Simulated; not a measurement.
# CH2I: vertical energies of changing the electron count

What does it cost to change the electron count of CH2I? The task is vertical energies of changing the electron count, for CH2I.

Program: the Python package of the program. Level of theory: CCSD(T)/def2-SVPD. These are calculated values, not measurements.

## (1) Starting point

Bond lengths: C1–I2 2.132 Å, C1–H3 1.109 Å, C1–H4 1.109 Å. Angles: I2–C1–H3 109.5°, I2–C1–H4 109.5°, H3–C1–H4 109.5°.

The script holds or builds the structure itself.

## (2) Script

Input file ch2i.py:

```python
"""Vertical ionisation energy and electron affinity of CH2I."""

import dft


def total_energy(molecule, charge=0, unpaired=0):
    calc = (
        molecule.calculation()
        .basis(gaussian="def2-SVPD")
        .correlation("CCSD(T)")
    )
    if charge:
        calc = calc.charge(charge)
    if unpaired:
        calc = calc.spin("collinear", total=unpaired)
    return calc.run(threads=1).report["free_energy_ev"]

GEOMETRY = """
C    -0.29590    0.00630    0.31930
I     1.80120   -0.05110   -0.06030
H    -0.72670    0.92780   -0.12330
H    -0.77850   -0.88300   -0.13570
"""


def main() -> None:
    molecule = dft.Crystal.molecule()
    for line in GEOMETRY.strip().splitlines():
        symbol, *xyz = line.split()
        molecule = molecule.atom(symbol, [float(v) for v in xyz])

    # total-energy differences at one geometry
    parent = total_energy(molecule, 0, 1)
    cation = total_energy(molecule, 1, 0)
    print(f"E(N)   = {parent:.5f} eV")
    print(f"E(N-1) = {cation:.5f} eV  (0 unpaired)")
    print(f"vertical ionisation energy {cation - parent:.3f} eV")
    anion = total_energy(molecule, -1, 0)
    print(f"E(N+1) = {anion:.5f} eV  (0 unpaired)")
    print(f"vertical electron affinity {parent - anion:.3f} eV" + ("" if anion < parent else " (unbound in this basis)"))
    print(f"fundamental gap IP - EA = {cation + anion - 2 * parent:.3f} eV")


if __name__ == "__main__":
    main()
```

## (3) The calls as engine input

The engine receives this input (first run):

```yaml
crystal:
  periodic: [false, false, false]
  atoms:
    - { symbol: C, position_ang: [-0.2959, 0.0063, 0.3193] }
    - { symbol: I, position_ang: [1.8012, -0.0511, -0.0603] }
    - { symbol: H, position_ang: [-0.7267, 0.9278, -0.1233] }
    - { symbol: H, position_ang: [-0.7785, -0.883, -0.1357] }
basis:
  gaussian:
    orbitals: def2-SVPD
magnetization:
  spin_polarized: true
  initial_magnetization: 1.0
correlation:
  method: ccsd_t
```

## (4) Launch

Command:

```sh
> python ch2i.py
```

**Question.** What does it cost to change the electron count at this fixed geometry?

As calculated:

```
                  quantity     value
vertical ionisation energy  8.842 eV
vertical electron affinity  0.856 eV
             runs compared         3
```

**Reading.** The ionisation energy is a difference of two total energies at the neutral geometry. Measured ionisation energy of CH2I: 8.334 eV (“Threshold Photoelectron Spectroscopy of the CH2I, CHI, and CI Radicals”, 2021, pmc:8478278). This calculation gives 8.84 eV (+6.1 %). The calculated value is vertical, at the geometry of the script. The anion lies below the neutral molecule at this geometry. At this unrelaxed geometry removing an electron costs 8.84 eV and adding one releases 0.86 eV. Reading the output:
- The geometry is a force-field or estimated start, not a minimum of this method, and the basis set is short of its limit. All parts are taken at fixed geometry, without zero-point energy. At an unrelaxed start these energies can be a whole eV from those at the minimum, and a small affinity can change sign.
- def2 sets replace the cores of elements past krypton by effective core potentials.
- The run takes the species as open-shell (spin multiplicity 2), which needn't be its ground state.
- Only the spin states typed were run; another state of an ion can lie lower, by up to an eV or two.

**Sources of the measured values.**

“Threshold Photoelectron Spectroscopy of the CH2I, CHI, and CI Radicals”, 2021, pmc:8478278 reports, for the gas of CH2I: ionisation energy 8.334 ± 0.005 eV (adiabatic).

Run times: 4 timed runs behind this (inputs of 4 atoms) took 4.2 to 24 s of wall time each, on one thread of Arm Neoverse V2. The hosts were shared, and the program was a development build.
